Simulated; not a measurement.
**C2H8FGaOSi (singlet): from a generated start to a stationary point**

Where does this start of C2H8FGaOSi (singlet) end when it is relaxed?

The runs use an electronic-structure code, Gaussian basis; RKS PBE0/def2-SVP.

## 1. Starting geometry

14 atoms, charge 0, spin multiplicity 1.

Atoms are counted from 1 here; the program's logs count them from 0.

Bond lengths: C1–C2 1.518 Å, C1–H7 1.089 Å, C1–H8 1.090 Å, C1–H9 1.089 Å, C2–Ga3 2.054 Å, C2–H10 1.091 Å, C2–H11 1.091 Å, Ga3–F4 1.771 Å, Ga3–O5 1.748 Å, O5–Si6 1.631 Å, Si6–H12 1.467 Å, Si6–H13 1.463 Å, Si6–H14 1.466 Å. Angles: C2–C1–H7 110.9°, C2–C1–H8 110.0°, C2–C1–H9 110.9°, H7–C1–H8 108.5°, H7–C1–H9 107.9°, H8–C1–H9 108.6°, C1–C2–Ga3 110.9°, C1–C2–H10 112.1°, C1–C2–H11 112.0°, Ga3–C2–H10 106.9°, Ga3–C2–H11 106.7°, H10–C2–H11 107.9°, C2–Ga3–F4 124.1°, C2–Ga3–O5 121.9°, F4–Ga3–O5 114.1°, Ga3–O5–Si6 162.0°, O5–Si6–H12 104.1°, O5–Si6–H13 110.1° and more.

The start is a generated structure. Sticks and bond lists go by distance. No spin-orbit coupling is included. 

## 2. Relaxation

File in.yaml:

```yaml
crystal:
  periodic: [false, false, false]
  atoms:
    - {symbol: C, position_ang: [0.403640, -1.940630, 0.891720]}
    - {symbol: C, position_ang: [1.044790, -1.656140, -0.453990]}
    - {symbol: Ga, position_ang: [0.555600, 0.225910, -1.116590]}
    - {symbol: F, position_ang: [1.131290, 0.922490, -2.639830]}
    - {symbol: O, position_ang: [-0.480530, 1.289290, -0.193390]}
    - {symbol: Si, position_ang: [-1.376630, 2.574870, 0.257240]}
    - {symbol: H, position_ang: [-0.680920, -1.864930, 0.829380]}
    - {symbol: H, position_ang: [0.662500, -2.946730, 1.222240]}
    - {symbol: H, position_ang: [0.745240, -1.230470, 1.643170]}
    - {symbol: H, position_ang: [2.134240, -1.702100, -0.407310]}
    - {symbol: H, position_ang: [0.711920, -2.355970, -1.222540]}
    - {symbol: H, position_ang: [-1.165830, 2.666580, 1.705810]}
    - {symbol: H, position_ang: [-0.920340, 3.777030, -0.441620]}
    - {symbol: H, position_ang: [-2.764970, 2.240790, -0.074290]}
basis:
  gaussian: {orbitals: def2-SVP}
hamiltonian: {xc: pbe0}
relax: {f_tol: 0.01, max_steps: 150}
```

Run with:

```bash
dft run in.yaml --threads 1 --pin off --events-out ev --progress --plain --max-ram 16896MiB --backend cuda --devices 0, --max-vram 18GiB
```

The program printed:

```text
Functional definition: PBE0
  name "PBE0"
  cite "Adamo & Barone, J. Chem. Phys. 110, 6158 (1999) doi:10.1063/1.478522"
  cite "Perdew, Burke & Ernzerhof, Phys. Rev. Lett. 77, 3865 (1996) doi:10.1103/PhysRevLett.77.3865"
  parent pbe
  parameter a = 0.25
  parameter kappa = 0.804
  parameter beta = 0.06672455060314922
  exchange = (1 - a)*pbe_x(kappa = kappa, mu = beta*pi^2/3) + a*exact_x
  correlation = pbe_c(beta = beta)
1551 factors; integrals over basis functions are off by at most 5.2e-4 eV
mean field evaluation 1: about -67183.1240 eV, gradient 7.7e1 eV
mean field evaluation 2: about -67165.6852 eV, gradient 1.2e2 eV
mean field evaluation 4: about -67194.5892 eV, gradient 5.9e0 eV
mean field evaluation 8: about -67194.6799 eV, gradient 4.6e-1 eV
mean field evaluation 16: about -67194.6803 eV, gradient 1.5e-5 eV
mean field -67194.68029208 eV, -2469.3589545438 hartree, gradient 1.4e-5 eV, S^2 0.000000; 0 other end points of the search recorded, 0 dependent functions left out
the calculation of the forces begins
reference -67194.68032951 eV, -2469.3589559192 hartree; 41, 41 occupied and 105, 105 virtual orbitals, 1551 factors
relax step   1: F+E_penalty+E_count = -67194.68029208 eV  Δ(F+E_penalty+E_count) = +0.000e0 eV  max|allowed force component| = 1.461e0 eV/Å  Δτ_max = 0.0000 Å  (28 SCF iters, accepted)
these checks for a lower state are left out or cut short: starts, cluster_reference, orbital_swaps, neighbouring_geometries, increment
1551 factors; integrals over basis functions are off by at most 6.2e-4 eV
mean field -67194.84895358 eV, -2469.3651527397 hartree, gradient 1.1e-5 eV, S^2 0.000000; 0 other end points of the search recorded, 0 dependent functions left out
the calculation of the forces begins
reference -67194.84899117 eV, -2469.3651541211 hartree; 41, 41 occupied and 105, 105 virtual orbitals, 1551 factors
relax step   2: F+E_penalty+E_count = -67194.84895358 eV  Δ(F+E_penalty+E_count) = -1.687e-1 eV  max|allowed force component| = 5.902e-1 eV/Å  Δτ_max = 0.1058 Å  (30 SCF iters, accepted)
these checks for a lower state are left out or cut short: starts, cluster_reference, orbital_swaps, neighbouring_geometries, increment
1551 factors; integrals over basis functions are off by at most 6.3e-4 eV
mean field -67194.86472598 eV, -2469.3657323644 hartree, gradient 1.1e-5 eV, S^2 0.000000; 0 other end points of the search recorded, 0 dependent functions left out
the calculation of the forces begins
reference -67194.86476364 eV, -2469.3657337485 hartree; 41, 41 occupied and 105, 105 virtual orbitals, 1551 factors
relax step   3: F+E_penalty+E_count = -67194.86472598 eV  Δ(F+E_penalty+E_count) = -1.577e-2 eV  max|allowed force component| = 7.863e-2 eV/Å  Δτ_max = 0.0508 Å  (30 SCF iters, accepted)
these checks for a lower state are left out or cut short: starts, cluster_reference, orbital_swaps, neighbouring_geometries, increment
1551 factors; integrals over basis functions are off by at most 6.3e-4 eV
mean field evaluation 32: about -67194.8431 eV, gradient 1.1e0 eV
mean field -67194.86649709 eV, -2469.3657974517 hartree, gradient 1.1e-5 eV, S^2 0.000000; 0 other end points of the search recorded, 0 dependent functions left out
the calculation of the forces begins
reference -67194.86653478 eV, -2469.3657988369 hartree; 41, 41 occupied and 105, 105 virtual orbitals, 1551 factors
relax step   4: F+E_penalty+E_count = -67194.86649709 eV  Δ(F+E_penalty+E_count) = -1.771e-3 eV  max|allowed force component| = 5.111e-2 eV/Å  Δτ_max = 0.0283 Å  (30 SCF iters, accepted)
these checks for a lower state are left out or cut short: starts, cluster_reference, orbital_swaps, neighbouring_geometries, increment
1551 factors; integrals over basis functions are off by at most 6.3e-4 eV
mean field -67194.86883714 eV, -2469.3658834470 hartree, gradient 1.1e-5 eV, S^2 0.000000; 0 other end points of the search recorded, 0 dependent functions left out
the calculation of the forces begins
reference -67194.86887491 eV, -2469.3658848348 hartree; 41, 41 occupied and 105, 105 virtual orbitals, 1551 factors
relax step   5: F+E_penalty+E_count = -67194.86883714 eV  Δ(F+E_penalty+E_count) = -2.340e-3 eV  max|allowed force component| = 8.917e-2 eV/Å  Δτ_max = 0.0670 Å  (29 SCF iters, accepted)
these checks for a lower state are left out or cut short: starts, cluster_reference, orbital_swaps, neighbouring_geometries, increment
1551 factors; integrals over basis functions are off by at most 6.3e-4 eV
mean field -67194.87098752 eV, -2469.3659624718 hartree, gradient 1.1e-5 eV, S^2 0.000000; 0 other end points of the search recorded, 0 dependent functions left out
the calculation of the forces begins
reference -67194.87102528 eV, -2469.3659638596 hartree; 41, 41 occupied and 105, 105 virtual orbitals, 1551 factors
relax step   6: F+E_penalty+E_count = -67194.87098752 eV  Δ(F+E_penalty+E_count) = -2.150e-3 eV  max|allowed force component| = 1.185e-1 eV/Å  Δτ_max = 0.0848 Å  (29 SCF iters, accepted)
these checks for a lower state are left out or cut short: starts, cluster_reference, orbital_swaps, neighbouring_geometries, increment
1551 factors; integrals over basis functions are off by at most 6.3e-4 eV
mean field -67194.87434513 eV, -2469.3660858617 hartree, gradient 1.1e-5 eV, S^2 0.000000; 0 other end points of the search recorded, 0 dependent functions left out
the calculation of the forces begins
reference -67194.87438281 eV, -2469.3660872465 hartree; 41, 41 occupied and 105, 105 virtual orbitals, 1551 factors
relax step   7: F+E_penalty+E_count = -67194.87434513 eV  Δ(F+E_penalty+E_count) = -3.358e-3 eV  max|allowed force component| = 9.757e-2 eV/Å  Δτ_max = 0.0325 Å  (30 SCF iters, accepted)
these checks for a lower state are left out or cut short: starts, cluster_reference, orbital_swaps, neighbouring_geometries, increment
1551 factors; integrals over basis functions are off by at most 6.5e-4 eV
mean field evaluation 64: about -67194.8784 eV, gradient 8.4e-4 eV
mean field -67194.87840769 eV, -2469.3662351582 hartree, gradient 8.9e-6 eV, S^2 0.000000; 0 other end points of the search recorded, 0 dependent functions left out
the calculation of the forces begins
reference -67194.87844488 eV, -2469.3662365249 hartree; 41, 41 occupied and 105, 105 virtual orbitals, 1551 factors
relax step   8: F+E_penalty+E_count = -67194.87840769 eV  Δ(F+E_penalty+E_count) = -4.063e-3 eV  max|allowed force component| = 3.722e-1 eV/Å  Δτ_max = 0.1926 Å  (30 SCF iters, accepted)
these checks for a lower state are left out or cut short: starts, cluster_reference, orbital_swaps, neighbouring_geometries, increment
1551 factors; integrals over basis functions are off by at most 6.3e-4 eV
mean field -67194.87541413 eV, -2469.3661251470 hartree, gradient 1.1e-5 eV, S^2 0.000000; 0 other end points of the search recorded, 0 dependent functions left out
the calculation of the forces begins
reference -67194.87545130 eV, -2469.3661265129 hartree; 41, 41 occupied and 105, 105 virtual orbitals, 1551 factors
relax step   9: F+E_penalty+E_count = -67194.87541413 eV  Δ(F+E_penalty+E_count) = +2.994e-3 eV  max|allowed force component| = 4.076e-1 eV/Å  Δτ_max = 0.0433 Å  (30 SCF iters, rejected (line search))
these checks for a lower state are left out or cut short: starts, cluster_reference, orbital_swaps, neighbouring_geometries, increment
1551 factors; integrals over basis functions are off by at most 6.4e-4 eV
mean field -67194.88378102 eV, -2469.3664326244 hartree, gradient 1.1e-5 eV, S^2 0.000000; 0 other end points of the search recorded, 0 dependent functions left out
the calculation of the forces begins
reference -67194.88381820 eV, -2469.3664339906 hartree; 41, 41 occupied and 105, 105 virtual orbitals, 1551 factors
relax step  10: F+E_penalty+E_count = -67194.88378102 eV  Δ(F+E_penalty+E_count) = -5.373e-3 eV  max|allowed force component| = 1.593e-1 eV/Å  Δτ_max = 0.0216 Å  (31 SCF iters, accepted)
these checks for a lower state are left out or cut short: starts, cluster_reference, orbital_swaps, neighbouring_geometries, increment
1551 factors; integrals over basis functions are off by at most 6.3e-4 eV
mean field -67194.88430349 eV, -2469.3664518247 hartree, gradient 1.1e-5 eV, S^2 0.000000; 0 other end points of the search recorded, 0 dependent functions left out
the calculation of the forces begins
reference -67194.88434067 eV, -2469.3664531912 hartree; 41, 41 occupied and 105, 105 virtual orbitals, 1551 factors
relax step  11: F+E_penalty+E_count = -67194.88430349 eV  Δ(F+E_penalty+E_count) = -5.225e-4 eV  max|allowed force component| = 9.264e-2 eV/Å  Δτ_max = 0.0261 Å  (30 SCF iters, accepted)
these checks for a lower state are left out or cut short: starts, cluster_reference, orbital_swaps, neighbouring_geometries, increment
1551 factors; integrals over basis functions are off by at most 6.3e-4 eV
mean field -67194.88476087 eV, -2469.3664686331 hartree, gradient 1.1e-5 eV, S^2 0.000000; 0 other end points of the search recorded, 0 dependent functions left out
the calculation of the forces begins
reference -67194.88479808 eV, -2469.3664700007 hartree; 41, 41 occupied and 105, 105 virtual orbitals, 1551 factors
relax step  12: F+E_penalty+E_count = -67194.88476087 eV  Δ(F+E_penalty+E_count) = -4.574e-4 eV  max|allowed force component| = 3.903e-2 eV/Å  Δτ_max = 0.0396 Å  (30 SCF iters, accepted)
these checks for a lower state are left out or cut short: starts, cluster_reference, orbital_swaps, neighbouring_geometries, increment
1551 factors; integrals over basis functions are off by at most 6.2e-4 eV
mean field evaluation 96: about -67194.8680 eV, gradient 1.3e-3 eV
mean field -67194.88501222 eV, -2469.3664778702 hartree, gradient 1.1e-5 eV, S^2 0.000000; 0 other end points of the search recorded, 0 dependent functions left out
the calculation of the forces begins
reference -67194.88504942 eV, -2469.3664792371 hartree; 41, 41 occupied and 105, 105 virtual orbitals, 1551 factors
relax step  13: F+E_penalty+E_count = -67194.88501222 eV  Δ(F+E_penalty+E_count) = -2.514e-4 eV  max|allowed force component| = 1.697e-2 eV/Å  Δτ_max = 0.0153 Å  (31 SCF iters, accepted)
these checks for a lower state are left out or cut short: starts, cluster_reference, orbital_swaps, neighbouring_geometries, increment
1551 factors; integrals over basis functions are off by at most 6.2e-4 eV
mean field -67194.88507122 eV, -2469.3664800384 hartree, gradient 5.0e-6 eV, S^2 0.000000; 0 other end points of the search recorded, 0 dependent functions left out
the calculation of the forces begins
reference -67194.88510840 eV, -2469.3664814048 hartree; 41, 41 occupied and 105, 105 virtual orbitals, 1551 factors
relax step  14: F+E_penalty+E_count = -67194.88507122 eV  Δ(F+E_penalty+E_count) = -5.900e-5 eV  max|allowed force component| = 4.897e-3 eV/Å  Δτ_max = 0.0053 Å  (24 SCF iters, accepted)
1551 factors; integrals over basis functions are off by at most 6.2e-4 eV
mean field -67194.88507122 eV, -2469.3664800384 hartree, gradient 5.0e-6 eV, S^2 0.000000; 1 other end points of the search recorded, 0 dependent functions left out
the calculation of the forces begins
reference -67194.88510840 eV, -2469.3664814048 hartree; 41, 41 occupied and 105, 105 virtual orbitals, 1551 factors
Total energy: -67194.88510840 eV, -2469.3664814048 hartree
Atom 0 at     0.509565    -2.142674     0.878480 Å, force     0.003833    -0.002117    -0.004674 eV/Å
Atom 1 at     1.024590    -1.607949    -0.453219 Å, force    -0.000176    -0.001839     0.002162 eV/Å
Atom 2 at     0.434400     0.192607    -0.908583 Å, force    -0.002801    -0.002280     0.004276 eV/Å
Atom 3 at     0.906697     0.988853    -2.402999 Å, force    -0.000340     0.004375    -0.004897 eV/Å
Atom 4 at    -0.615331     1.204355     0.101161 Å, force     0.002056    -0.000187    -0.000012 eV/Å
Atom 5 at    -1.374079     2.673478     0.186673 Å, force    -0.002274     0.002443    -0.001559 eV/Å
Atom 6 at    -0.589549    -2.186545     0.907088 Å, force     0.000387     0.000076    -0.000076 eV/Å
Atom 7 at     0.884180    -3.161774     1.066280 Å, force    -0.001760     0.001591     0.002071 eV/Å
Atom 8 at     0.826977    -1.514986     1.724669 Å, force    -0.000011     0.000091    -0.000605 eV/Å
Atom 9 at     2.127108    -1.586411    -0.483767 Å, force    -0.001128    -0.000475     0.000870 eV/Å
Atom 10 at     0.720195    -2.252196    -1.295365 Å, force     0.000248    -0.000085     0.001641 eV/Å
Atom 11 at    -1.354972     3.148757     1.603125 Å, force    -0.000113    -0.001266    -0.000257 eV/Å
Atom 12 at    -0.701502     3.697710    -0.671133 Å, force     0.001807     0.000385     0.001250 eV/Å
Atom 13 at    -2.798278     2.546766    -0.252409 Å, force     0.000272    -0.000711    -0.000190 eV/Å
Dipole moment:     0.101246    -0.504296     0.246357 e Å
```

It took 38 s on 1 × NVIDIA H100 80GB HBM3 with 1 thread of AMD EPYC 7R13 (Zen 3), shared host; peak host memory 0.91 GiB.

The steps of the relaxation: (the energy doesn't fall at every step)

| step | energy from step 1 (eV) | largest force component (eV/Å) |
| --- | --- | --- |
| 1 | 0.0000 | 1.4607 |
| 2 | -0.1687 | 0.5902 |
| 3 | -0.1844 | 0.0786 |
| 4 | -0.1862 | 0.0511 |
| 5 | -0.1885 | 0.0892 |
| 6 | -0.1907 | 0.1185 |
| 7 | -0.1941 | 0.0976 |
| 8 | -0.1981 | 0.3722 |
| 9 | -0.1951 | 0.4076 |
| 10 | -0.2035 | 0.1593 |
| 11 | -0.2040 | 0.0926 |
| 12 | -0.2045 | 0.0390 |
| 13 | -0.2047 | 0.0170 |
| 14 | -0.2048 | 0.0049 |

Bonds that changed most:

| bond | before (Å) | after (Å) | change (Å) |
| --- | --- | --- | --- |
| C2–Ga3 | 2.054 | 1.949 | -0.106 |
| Si6–H13 | 1.463 | 1.496 | +0.032 |
| Si6–H14 | 1.466 | 1.496 | +0.030 |
| Si6–H12 | 1.467 | 1.494 | +0.027 |
| Ga3–O5 | 1.748 | 1.773 | +0.025 |
| O5–Si6 | 1.631 | 1.656 | +0.025 |
| Ga3–F4 | 1.771 | 1.758 | -0.013 |
| C2–H10 | 1.091 | 1.103 | +0.012 |

Mulliken charges at the end point, from the report:

C1 -0.07; C2 -0.30; Ga3 0.81; F4 -0.41; O5 -0.63; Si6 0.59; H7 0.06; H8 0.05; H9 0.06; H10 0.08; H11 0.08; H12 -0.11; H13 -0.10; H14 -0.11

At the end: Bond lengths: C1–C2 1.525 Å, C1–H7 1.100 Å, C1–H8 1.102 Å, C1–H9 1.100 Å, C2–Ga3 1.949 Å, C2–H10 1.103 Å, C2–H11 1.103 Å, Ga3–F4 1.758 Å, Ga3–O5 1.773 Å, O5–Si6 1.656 Å, Si6–H12 1.494 Å, Si6–H13 1.496 Å, Si6–H14 1.496 Å. Angles: C2–C1–H7 112.0°, C2–C1–H8 111.0°, C2–C1–H9 112.0°, H7–C1–H8 107.4°, H7–C1–H9 106.9°, H8–C1–H9 107.4°, C1–C2–Ga3 115.2°, C1–C2–H10 111.6°, C1–C2–H11 111.6°, Ga3–C2–H10 106.2°, Ga3–C2–H11 106.1°, H10–C2–H11 105.4°, C2–Ga3–F4 122.4°, C2–Ga3–O5 125.0°, F4–Ga3–O5 112.6°, Ga3–O5–Si6 143.8°, O5–Si6–H12 109.0°, O5–Si6–H13 111.8° and more.

## 3. Outcome

| quantity | value |
| --- | --- |
| steps | 14 |
| energy gained | 0.205 eV |
| shift from the start (rms) | 0.297 Å |
| total energy | -67194.8851 eV |
| dipole moment | 2.74 D |

In words: The bonds of the start are those of the end. C2–Ga3 went from 2.054 to 1.949 Å. No vibrations were run, so this is a stationary point, not a proven minimum, and this spin need not be the ground state's.
